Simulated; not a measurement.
BeCr3:

```xyz
4
Lattice="3.5112 0.0000 0.0000 0.0000 3.5112 0.0000 0.0000 0.0000 3.5112" Properties=species:S:1:pos:R:3 pbc="T T T"
Cr    1.7556    1.7556    0.0000
Cr    1.7556    0.0000    1.7556
Cr    0.0000    1.7556    1.7556
Be    0.0000    0.0000    0.0000
```

The cell comes from a database or a generator and needn't be the stable form of this composition.

Base run:

```yaml
Program: an electronic-structure code
Functional: PBE
Potentials_or_basis: built-in PAW
Cutoff: "420 eV (not typed: the program's choice for these potentials)"
k_mesh: 6 × 6 × 6
Occupations: fermi-dirac, width 0.05 eV
Spin: collinear spin, ferromagnetic start
Starting_moments: "[6.0, 6.0, 6.0, 0.0] μB"
Fixed_moment: 18 μB
```

Its results: pressure 148.0 GPa; site moments Cr +4.44; Be +1.07 μB.

The run is repeated on the same cell with these changes: fixed moment from 18 μB to 4.5 μB; moments at the start from [6.0, 6.0, 6.0, 0.0] to [1.5, 1.5, 1.5, 0.0]. What comes out?

Pressure 11.5 GPa; site moments Cr +1.36; Be -0.01 μB.

Caveats: the total moment is fixed, so each spin has its own Fermi level; the thresholds are loose for stress; the pressure on the cell as given is tens of GPa (some runs).

Of two timed runs behind this (PBE single point; inputs of 4 atoms), the shorter took 3.1 s of wall time and the longer 3.6 s, on 2 threads of Intel Xeon Platinum 8259CL (Skylake/Cascade Lake). The hosts were shared, and the program was a development build.
